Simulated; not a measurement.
# SrCa: a listed cell, distorted in several ways

Aim: see how energy, forces, stress and gap of SrCa answer to further strains and shifts, swapped elements, other functionals. Nothing is relaxed unless a step says so.

Method: DFT PBEsol, scalar-relativistic, plane waves, PAW.

**1. The starting structure**

Symmetry: R-3m, No. 166, trigonal system. The conventional cell has a = 4.135 Å, b = 4.135 Å, c = 20.205 Å, α = 90.00°, β = 90.00°, γ = 120.00°. Sr (site symmetry -3m) has 6 Ca at 4.13 Å and 6 Sr at 4.13 Å as nearest neighbours. Ca (site symmetry -3m) has 6 Sr at 4.13 Å and 6 Ca at 4.13 Å as nearest neighbours.

As a file:

```cif
data_structure
_symmetry_space_group_name_H-M 'P 1'
_symmetry_Int_Tables_number 1
_cell_length_a 7.1455
_cell_length_b 7.1455
_cell_length_c 7.1455
_cell_angle_alpha 33.635
_cell_angle_beta 33.635
_cell_angle_gamma 33.635
_cell_volume 99.72
loop_
_atom_site_label
_atom_site_type_symbol
_atom_site_fract_x
_atom_site_fract_y
_atom_site_fract_z
_atom_site_occupancy
Sr1 Sr 0.50000 0.50000 0.50000 1
Ca1 Ca 0.00000 0.00000 0.00000 1
```

The structure comes from the Materials Project (structure only).

**2. Substitution of an element, cell strained: Sr → Be, first probe**

The change: Be takes all sites of Sr, and lengths are scaled by 0.840 as a first guess of the size; strain xx, yy, zz, yz, xz, xy = -1.3, -1.3, -1.3, +0.0, +0.0, +0.0 %.

The input, input.yaml:

```yaml
crystal:
  lattice:
    - [1.7134339182, 0.9892515339, 5.5819417554]
    - [-1.7134339182, 0.9892515339, 5.5819417554]
    - [0.0, -1.9785030678, 5.5819417554]
  atoms:
    - { symbol: Be, position: [0.5, 0.5, 0.5] }
    - { symbol: Ca, position: [0.0, 0.0, 0.0] }
basis:
  ecutwfc: 420
kpoints:
  mp_grid: { grid: [6, 6, 6] }
hamiltonian:
  xc: pbesol
scf:
  occupations: { method: gaussian, width: 0.1 }
output:
  forces: true
  stress: true
  eigenvalues: true
```

On the command line:

```console
dft run input.yaml --threads 1 --pin off --max-ram 1331MiB --backend cpu --events-out ev --progress --plain --runs-dir out
```

What it wrote, cut to the lines that bear on the results:

```text
Warning: RAYON_NUM_THREADS=1 ignored (pool sized by the plan → 1); use --threads N
[...]
Pseudopotentials: kind: paw
Pseudopotential: Be, paw, valence charge 2, recommended cutoff 420 eV (normal), Be.paw
Pseudopotential: Ca, paw, valence charge 10, recommended cutoff 420 eV (normal), Ca.paw
Functional definition: PBEsol
[...]
Crystal: 2 atoms, lattice volume = 56.769 Å³
Basis set: ecut = 420 eV, 1105 PW (Γ), FFT grids on a1−a3, a2−a3, a3, exchange–correlation on 48×48×80 points (8 copies of the dense FFT grid, shifted against one another)
Bands: 10, of which v1, the nominal top of the filled ones, is band 6 counted from 1 (5 counted from 0)
Symmetry: 12 space group operations
Space group: R-3m (ITA 166), of the structure as read, at distance tolerance 3.8e-5 Å
k-points: 32 of 216
[...]
SCF iter   1: F=—  HF=-1881.974415 eV  |F-HF|=—  |Δ(HF+E_count)|=         —  Δρ=2.84e-3  dr2=7.46e-3  ethr=1.77e-3  ⟨swp⟩=6.4  Hψ=2469  notcnv=0
[...]
SCF iter   7: F=-1881.973376 eV  HF=-1881.973376 eV  |F-HF|=2.15e-9  |Δ(HF+E_count)|=  5.26e-10  Δρ=1.52e-6  dr2=3.27e-9  ethr=3.56e-10  ⟨swp⟩=2.3  Hψ=997  notcnv=0
[...]
SCF converged after 7 iterations
Free energy (F): -1881.973376 eV
[...]
E sigma→0 (E₀):  -1881.962969 eV
Entropy (-TS):   -0.020815 eV (-10.407 meV/atom)
Fermi energy:    4.136057 eV
[...]
--- Forces (eV/Å), atoms counted from 1 ---
  atom   1  Be     0.00000000     0.00000000     0.00000000
  atom   2  Ca    -0.00000000     0.00000000     0.00000000
[...]
--- Stress (GPa, compression-positive) ---
       -0.794638      -0.000000      -0.000000
       -0.000000      -0.794638       0.000000
       -0.000000       0.000000     -11.119112
  P = ⅓ Tr σ = -4.2361 GPa (-42.361 kbar)
--- Band table (eV; the first three rows and the last of 32) ---
  k-point 0: bands = ["-37.1118", "-18.1302", "-18.0457", "-18.0457", "-1.0034", "3.2274", "3.5280", "7.0888", "7.0888", "8.7243"]
[...]
```

It took 1.4 s on 1 thread of an Arm CPU, shared host; peak memory 0.28 GiB.

**3. One element swapped, cell strained: Sr → Be**

Changes to input.yaml since step 2:

```diff
@@ -11,3 +11,3 @@
 kpoints:
-  mp_grid: { grid: [6, 6, 6] }
+  mp_grid: { grid: [15, 15, 15] }
 hamiltonian:
```

On the command line:

```console
dft run input.yaml --threads 1 --pin off --max-ram 1331MiB --backend cpu --events-out ev --progress --plain --runs-dir out
```

What it wrote, cut to the lines that bear on the results:

```text
Warning: RAYON_NUM_THREADS=1 ignored (pool sized by the plan → 1); use --threads N
[...]
[... 4 set-up lines as earlier in the session ...]
[...]
Crystal: 2 atoms, lattice volume = 56.769 Å³
Basis set: ecut = 420 eV, 1105 PW (Γ), FFT grids on a1−a3, a2−a3, a3, exchange–correlation on 48×48×80 points (8 copies of the dense FFT grid, shifted against one another)
Bands: 10, of which v1, the nominal top of the filled ones, is band 6 counted from 1 (5 counted from 0)
[... 2 set-up lines as earlier in the session ...]
k-points: 344 of 3375
[...]
SCF iter   1: F=—  HF=-1882.038674 eV  |F-HF|=—  |Δ(HF+E_count)|=         —  Δρ=3.17e-3  dr2=8.85e-3  ethr=1.77e-3  ⟨swp⟩=6.3  Hψ=26847  notcnv=0
[...]
SCF iter   7: F=-1882.037390 eV  HF=-1882.037390 eV  |F-HF|=2.44e-9  |Δ(HF+E_count)|=   5.01e-8  Δρ=1.92e-6  dr2=4.44e-9  ethr=8.33e-10  ⟨swp⟩=5.0  Hψ=17597  notcnv=0
[...]
SCF converged after 7 iterations
Free energy (F): -1882.037390 eV
[...]
E sigma→0 (E₀):  -1882.031530 eV
Entropy (-TS):   -0.011721 eV (-5.861 meV/atom)
Fermi energy:    4.085824 eV
[...]
--- Forces (eV/Å), atoms counted from 1 ---
  atom   1  Be     0.00000000    -0.00000000    -0.00000000
  atom   2  Ca    -0.00000000     0.00000000     0.00000000
[...]
--- Stress (GPa, compression-positive) ---
       -0.780875      -0.000000      -0.000000
       -0.000000      -0.780875       0.000000
       -0.000000       0.000000     -11.451505
  P = ⅓ Tr σ = -4.3378 GPa (-43.378 kbar)
--- Band table (eV; the first three rows and the last of 344) ---
  k-point 0: bands = ["-37.1942", "-18.2045", "-18.1286", "-18.1286", "-0.9882", "3.1911", "3.5284", "7.0150", "7.0150", "8.6592"]
[...]
```

It took 11 s on 1 thread of an Arm CPU, shared host; peak memory 0.44 GiB.

**4. Functional and cell changed: r2SCAN**

Against the listed cell: strain xx, yy, zz, yz, xz, xy = -6.6, -6.6, +2.4, +0.0, +0.0, +0.0 %.

The input, input.yaml:

```yaml
crystal:
  lattice:
    - [1.9307207138, 1.1147021238, 6.8959573117]
    - [-1.9307207138, 1.1147021238, 6.8959573117]
    - [0.0, -2.2294042477, 6.8959573117]
  atoms:
    - { symbol: Sr, position: [0.5, 0.5, 0.5] }
    - { symbol: Ca, position: [0.0, 0.0, 0.0] }
basis:
  ecutwfc: 500
kpoints:
  mp_grid: { grid: [12, 12, 12] }
hamiltonian:
  xc: r2scan
scf:
  occupations: { method: gaussian, width: 0.1 }
output:
  forces: true
  stress: true
  eigenvalues: true
```

On the command line:

```console
dft run input.yaml --threads 1 --pin off --max-ram 1331MiB --backend cpu --events-out ev --progress --plain --runs-dir out
```

What it wrote, cut to the lines that bear on the results:

```text
Warning: RAYON_NUM_THREADS=1 ignored (pool sized by the plan → 1); use --threads N
[...]
[... 1 set-up line as earlier in the session ...]
Pseudopotential: Sr, paw, valence charge 10, recommended cutoff 500 eV (meta_gga), Sr.paw
Pseudopotential: Ca, paw, valence charge 10, recommended cutoff 500 eV (meta_gga), Ca.paw
Functional definition: r2SCAN
[...]
Crystal: 2 atoms, lattice volume = 89.048 Å³
Basis set: ecut = 500 eV, 2239 PW (Γ), FFT grids on a1−a3, a2−a3, a3, exchange–correlation on 120×120×216 points (64 copies of the dense FFT grid, shifted against one another)
Bands: 14, of which v1, the nominal top of the filled ones, is band 10 counted from 1 (9 counted from 0)
[... 1 set-up line as earlier in the session ...]
Space group: R-3m (ITA 166), of the structure as read, at distance tolerance 4.5e-5 Å
k-points: 189 of 1728
[...]
SCF iter   1: F=—  HF=-5376.580779 eV  |F-HF|=—  |Δ(HF+E_count)|=         —  Δρ=4.16e-3  dr2=3.52e-2  dr2_τ=3.70e-3  ethr=1.77e-3  ⟨swp⟩=8.5  Hψ=20204  notcnv=0
[...]
SCF iter   7: F=-5376.634801 eV  HF=-5376.634801 eV  |F-HF|=1.19e-10  |Δ(HF+E_count)|=   1.54e-8  Δρ=1.88e-6  dr2=4.74e-9  dr2_τ=2.48e-10  ethr=5.00e-10  ⟨swp⟩=7.0  Hψ=14567  notcnv=0
[...]
SCF converged after 7 iterations
Free energy (F): -5376.634801 eV
[...]
E sigma→0 (E₀):  -5376.628449 eV
Entropy (-TS):   -0.012704 eV (-6.352 meV/atom)
Fermi energy:    5.693547 eV
[...]
--- Forces (eV/Å), atoms counted from 1 ---
  atom   1  Sr     0.00000000     0.00000000     0.00000000
  atom   2  Ca     0.00000000     0.00000000    -0.00000000
[...]
--- Stress (GPa, compression-positive) ---
        2.785184       0.000000       0.000000
        0.000000       2.785184       0.000000
        0.000000       0.000000      -0.372575
  P = ⅓ Tr σ = 1.7326 GPa (17.326 kbar)
--- Band table (eV; the first three rows and the last of 189) ---
  k-point 0: bands = ["-38.2024", "-31.9408", "-18.2903", "-18.2444", "-18.2444", "-13.2866", "-13.1660", "-13.1660", "1.4951", "4.3454", "5.2444", "7.9417", "8.3392", "8.3392"]
[...]
```

Run time: 41 s. Hardware: 1 thread of an Arm CPU, shared host; peak memory 0.72 GiB.

**5. A distortion of lower symmetry**

What differs from the listed cell: strain xx, yy, zz, yz, xz, xy = +3.5, +6.0, +0.8, -2.3, +4.0, +2.2 %; atoms moved by 0.10 Å root mean square, at most 0.10 Å.

The input, input.yaml:

```yaml
crystal:
  lattice:
    - [2.4349807827, 1.1554901878, 6.8462956158]
    - [-1.8436153999, 1.0644430305, 6.6809056842]
    - [0.2168335403, -2.6864660466, 6.8462812541]
  atoms:
    - { symbol: Sr, position: [0.4933205332, 0.4986308917, 0.4933205332] }
    - { symbol: Ca, position: [0.0066794668, 0.0013691083, 0.0066794668] }
basis:
  ecutwfc: 420
kpoints:
  mp_grid: { grid: [10, 10, 10] }
hamiltonian:
  xc: pbesol
scf:
  occupations: { method: gaussian, width: 0.1 }
output:
  forces: true
  stress: true
  eigenvalues: true
```

On the command line:

```console
dft run input.yaml --threads 1 --pin off --max-ram 1331MiB --backend cpu --events-out ev --progress --plain --runs-dir out
```

What it wrote, cut to the lines that bear on the results:

```text
Warning: 1 symmetry operations that the atoms keep within the bar at which the run's group was sought (crystal.symmetry.tolerance 1.0e-5, or twice it) were not taken beside the 1 unitary ones that the detection took (of a slab, those that keep its plane). If the more symmetric cell is [...]
Warning: RAYON_NUM_THREADS=1 ignored (pool sized by the plan → 1); use --threads N
[...]
[... 1 set-up line as earlier in the session ...]
Pseudopotential: Sr, paw, valence charge 10, recommended cutoff 420 eV (normal), Sr.paw
[... 2 set-up lines as earlier in the session ...]
[...]
Crystal: 2 atoms, lattice volume = 110.035 Å³
Basis set: ecut = 420 eV, 2155 PW (Γ), FFT grids on a1−a2, a2−a3, a2, exchange–correlation on 60×60×96 points (8 copies of the dense FFT grid, shifted against one another)
Bands: 14, of which v1, the nominal top of the filled ones, is band 10 counted from 1 (9 counted from 0)
Symmetry: 1 space group operations
Space group: P1 (ITA 1), of the structure as read, at distance tolerance 4.8e-5 Å
k-points: 504 of 1000 (time reversal used)
[...]
SCF iter   1: F=—  HF=-5285.748778 eV  |F-HF|=—  |Δ(HF+E_count)|=         —  Δρ=1.71e-3  dr2=4.37e-3  ethr=1.77e-3  ⟨swp⟩=8.5  Hψ=54620  notcnv=0
[...]
SCF iter   6: F=-5285.748815 eV  HF=-5285.748815 eV  |F-HF|=1.18e-8  |Δ(HF+E_count)|=   7.94e-8  Δρ=3.22e-6  dr2=2.89e-8  ethr=5.00e-10  ⟨swp⟩=5.9  Hψ=40722  notcnv=0
[...]
SCF converged after 6 iterations
Free energy (F): -5285.748815 eV
[...]
E sigma→0 (E₀):  -5285.740819 eV
Entropy (-TS):   -0.015992 eV (-7.996 meV/atom)
Fermi energy:    4.116962 eV
[...]
--- Forces (eV/Å), atoms counted from 1 ---
  atom   1  Sr    -0.01142073     0.00658890     0.21531581
  atom   2  Ca     0.01141977    -0.00658840    -0.21532337
[...]
--- Stress (GPa, compression-positive) ---
       -2.118233       0.086360      -0.203762
        0.086360      -2.018597       0.117571
       -0.203762       0.117571      -1.312289
  P = ⅓ Tr σ = -1.8164 GPa (-18.164 kbar)
--- Band table (eV; the first three rows and the last of 504) ---
  k-point 0: bands = ["-38.3074", "-32.4258", "-19.3609", "-19.3292", "-19.3187", "-14.4246", "-14.3534", "-14.3452", "0.5063", "3.2357", "4.1557", "5.8521", "6.0588", "6.0943"]
[...]
```

Wall time 90 s (1 thread of an Arm CPU, shared host); peak memory 1 GiB.

Sizes of the forces (eV/Å): Sr1 0.22, Ca2 0.22.

**6. A distortion of lower symmetry**

What differs from the listed cell: strain xx, yy, zz, yz, xz, xy = +0.4, -1.2, +0.1, -0.8, -0.8, -0.1 %.

The input, input.yaml:

```yaml
crystal:
  lattice:
    - [2.0231583733, 1.1203512699, 6.7168846107]
    - [-2.1297828088, 1.1258504851, 6.7486394775]
    - [-0.0485497577, -2.4139030315, 6.7624826597]
  atoms:
    - { symbol: Sr, position: [0.5, 0.5, 0.5] }
    - { symbol: Ca, position: [0.0, 0.0, 0.0] }
basis:
  ecutwfc: 420
kpoints:
  mp_grid: { grid: [10, 10, 10] }
hamiltonian:
  xc: pbesol
scf:
  occupations: { method: gaussian, width: 0.1 }
output:
  forces: true
  stress: true
  eigenvalues: true
  populations: true
```

On the command line:

```console
dft run input.yaml --threads 1 --pin off --max-ram 1331MiB --backend cpu --events-out ev --progress --plain --runs-dir out
```

What it wrote, cut to the lines that bear on the results:

```text
Warning: RAYON_NUM_THREADS=1 ignored (pool sized by the plan → 1); use --threads N
[...]
[... 4 set-up lines as earlier in the session ...]
[...]
Crystal: 2 atoms, lattice volume = 99.030 Å³
Basis set: ecut = 420 eV, 1909 PW (Γ), FFT grids on a1−a3, a2−a3, a1, exchange–correlation on 60×60×96 points (8 copies of the dense FFT grid, shifted against one another)
Bands: 14, of which v1, the nominal top of the filled ones, is band 10 counted from 1 (9 counted from 0)
Symmetry: 2 space group operations
Space group: P-1 (ITA 2), of the structure as read, at distance tolerance 4.6e-5 Å
k-points: 504 of 1000
[...]
SCF converged after 6 iterations
Free energy (F): -5285.881933 eV
[...]
E sigma→0 (E₀):  -5285.873369 eV
Entropy (-TS):   -0.017127 eV (-8.563 meV/atom)
Fermi energy:    4.808960 eV
[...]
--- Forces (eV/Å), atoms counted from 1 ---
  atom   1  Sr     0.00000000     0.00000000     0.00000000
  atom   2  Ca     0.00000000     0.00000000     0.00000000
[...]
--- Stress (GPa, compression-positive) ---
       -1.076653      -0.029369       0.062864
       -0.029369      -0.767956       0.131696
        0.062864       0.131696      -0.931886
  P = ⅓ Tr σ = -0.9255 GPa (-9.255 kbar)
--- Band table (eV; the first three rows and the last of 504) ---
  k-point 0: bands = ["-37.3863", "-31.5399", "-18.4474", "-18.4049", "-18.3997", "-13.5449", "-13.4482", "-13.4451", "1.0089", "3.7204", "4.7492", "6.8185", "6.9327", "6.9843"]
[...]
--- Löwdin populations: 2 sites ---
  site symbol       q [e]
     0     Sr      9.5249
     1     Ca      9.5215
  spilling = 0.047679 (of n_electrons = 20.000000)
```

It took 47 s on 1 thread of an Arm CPU, shared host; peak memory 0.77 GiB.

Site by site:

```csv
atom,Löwdin electrons
Sr1,9.52
Ca2,9.52
```

The Löwdin counts miss 0.95 of the 20 electrons, which the atomic orbitals do not span, so they are no charges.

**7. Substitution of an element, cell strained: Ca → Be, first probe**

What differs from the listed cell: Be takes all sites of Ca, and lengths are scaled by 0.871 as a first guess of the size; strain xx, yy, zz, yz, xz, xy = -2.9, -2.9, -2.9, +0.0, +0.0, +0.0 %.

The input, input.yaml:

```yaml
crystal:
  lattice:
    - [1.7471601795, 1.0087233999, 5.6918135307]
    - [-1.7471601795, 1.0087233999, 5.6918135307]
    - [0.0, -2.0174467999, 5.6918135307]
  atoms:
    - { symbol: Sr, position: [0.5, 0.5, 0.5] }
    - { symbol: Be, position: [0.0, 0.0, 0.0] }
basis:
  ecutwfc: 420
kpoints:
  mp_grid: { grid: [6, 6, 6] }
hamiltonian:
  xc: pbesol
scf:
  occupations: { method: gaussian, width: 0.1 }
output:
  forces: true
  stress: true
  eigenvalues: true
```

On the command line:

```console
dft run input.yaml --threads 1 --pin off --max-ram 1331MiB --backend cpu --events-out ev --progress --plain --runs-dir out
```

What it wrote, cut to the lines that bear on the results:

```text
Warning: RAYON_NUM_THREADS=1 ignored (pool sized by the plan → 1); use --threads N
[...]
[... 4 set-up lines as earlier in the session ...]
[...]
Crystal: 2 atoms, lattice volume = 60.188 Å³
Basis set: ecut = 420 eV, 1183 PW (Γ), FFT grids on a1−a3, a2−a3, a3, exchange–correlation on 48×48×90 points (8 copies of the dense FFT grid, shifted against one another)
Bands: 10, of which v1, the nominal top of the filled ones, is band 6 counted from 1 (5 counted from 0)
[... 1 set-up line as earlier in the session ...]
Space group: R-3m (ITA 166), of the structure as read, at distance tolerance 3.9e-5 Å
k-points: 32 of 216
[...]
SCF iter   1: F=—  HF=-3580.283819 eV  |F-HF|=—  |Δ(HF+E_count)|=         —  Δρ=2.92e-3  dr2=6.38e-3  ethr=1.77e-3  ⟨swp⟩=7.4  Hψ=2714  notcnv=0
[...]
SCF iter   8: F=-3580.283235 eV  HF=-3580.283235 eV  |F-HF|=4.82e-8  |Δ(HF+E_count)|=   1.04e-7  Δρ=5.26e-6  dr2=6.06e-8  ethr=8.33e-10  ⟨swp⟩=4.4  Hψ=1641  notcnv=0
[...]
SCF converged after 8 iterations
Free energy (F): -3580.283235 eV
[...]
E sigma→0 (E₀):  -3580.278163 eV
Entropy (-TS):   -0.010142 eV (-5.071 meV/atom)
Fermi energy:    5.173542 eV
[...]
--- Forces (eV/Å), atoms counted from 1 ---
  atom   1  Sr    -0.00000000     0.00000000     0.00000000
  atom   2  Be     0.00000000     0.00000000    -0.00000000
[...]
--- Stress (GPa, compression-positive) ---
        1.708138       0.000000      -0.000000
        0.000000       1.708138       0.000000
       -0.000000       0.000000      -9.803192
  P = ⅓ Tr σ = -2.1290 GPa (-21.290 kbar)
--- Band table (eV; the first three rows and the last of 32) ---
  k-point 0: bands = ["-30.5583", "-12.5227", "-12.1847", "-12.1847", "0.2333", "4.1987", "5.0098", "8.5002", "8.5002", "11.1950"]
[...]
```

Wall time 1.6 s (1 thread of an Arm CPU, shared host); peak memory 0.29 GiB.

**8. Substitution of an element, cell strained: Ca → Be**

Changes to input.yaml since step 7:

```diff
@@ -11,3 +11,3 @@
 kpoints:
-  mp_grid: { grid: [6, 6, 6] }
+  mp_grid: { grid: [15, 15, 15] }
 hamiltonian:
@@ -20 +20,2 @@
   eigenvalues: true
+  populations: true
```

On the command line:

```console
dft run input.yaml --threads 1 --pin off --max-ram 1331MiB --backend cpu --events-out ev --progress --plain --runs-dir out
```

What it wrote, cut to the lines that bear on the results:

```text
Warning: RAYON_NUM_THREADS=1 ignored (pool sized by the plan → 1); use --threads N
[...]
[... 4 set-up lines as earlier in the session ...]
[...]
Crystal: 2 atoms, lattice volume = 60.188 Å³
Basis set: ecut = 420 eV, 1183 PW (Γ), FFT grids on a1−a3, a2−a3, a3, exchange–correlation on 48×48×90 points (8 copies of the dense FFT grid, shifted against one another)
Bands: 10, of which v1, the nominal top of the filled ones, is band 6 counted from 1 (5 counted from 0)
[... 2 set-up lines as earlier in the session ...]
k-points: 344 of 3375
[...]
SCF iter   8: F=-3580.312369 eV  HF=-3580.312369 eV  |F-HF|=3.51e-9  |Δ(HF+E_count)|=   9.18e-8  Δρ=1.32e-6  dr2=4.25e-9  ethr=8.33e-10  ⟨swp⟩=6.0  Hψ=17453  notcnv=0
[...]
SCF converged after 8 iterations
Free energy (F): -3580.312369 eV
[...]
E sigma→0 (E₀):  -3580.307672 eV
Entropy (-TS):   -0.009393 eV (-4.697 meV/atom)
Fermi energy:    5.129727 eV
[...]
--- Forces (eV/Å), atoms counted from 1 ---
  atom   1  Sr     0.00000000    -0.00000000     0.00000000
  atom   2  Be     0.00000000     0.00000000    -0.00000000
[...]
--- Stress (GPa, compression-positive) ---
        1.901712       0.000000       0.000000
        0.000000       1.901712       0.000000
       -0.000000       0.000000      -9.657463
  P = ⅓ Tr σ = -1.9513 GPa (-19.513 kbar)
--- Band table (eV; the first three rows and the last of 344) ---
  k-point 0: bands = ["-30.6019", "-12.5582", "-12.2305", "-12.2305", "0.2454", "4.1728", "5.0130", "8.4583", "8.4583", "11.1703"]
[...]
--- Löwdin populations: 2 sites ---
  site symbol       q [e]
     0     Sr      9.2688
     1     Be      1.5593
  spilling = 0.097662 (of n_electrons = 12.000000)
```

Wall time 16 s (1 thread of an Arm CPU, shared host); peak memory 0.45 GiB.

Per atom:

```csv
atom,Löwdin electrons
Sr1,9.27
Be2,1.56
```

The Löwdin counts miss 1.17 of the 12 electrons, which the atomic orbitals do not span, so they are no charges.

**9. Summary of results**

| step | case | energy (meV/atom) | pressure (GPa) | largest force (eV/Å) | gap on the mesh (eV) |
| --- | --- | --- | --- | --- | --- |
| 3 | one element swapped, cell strained: Sr → Be | n/a | -4.3 | 0.00 | 0.00 |
| 4 | functional and cell changed: r2SCAN | n/a | 1.7 | 0.00 | 0.00 |
| 5 | a distortion of lower symmetry | +0.0 | -1.8 | 0.22 | 0.00 |
| 6 | a distortion of lower symmetry | -66.3 | -0.9 | 0.00 | 0.00 |
| 8 | substitution of an element, cell strained: Ca → Be | n/a | -2.0 | 0.00 | 0.00 |

Energies are counted from step 5, with the smearing taken to zero. Other atoms or functionals have another zero of energy (n/a). A gap of 0.00 means none on the mesh at this level.

What this shows: Among the distorted cells of the listed formula and level the largest force, 0.22 eV/Å, comes in step 5, shared by 2 atoms. The distorted cells of the listed formula and level show no gap on the mesh.
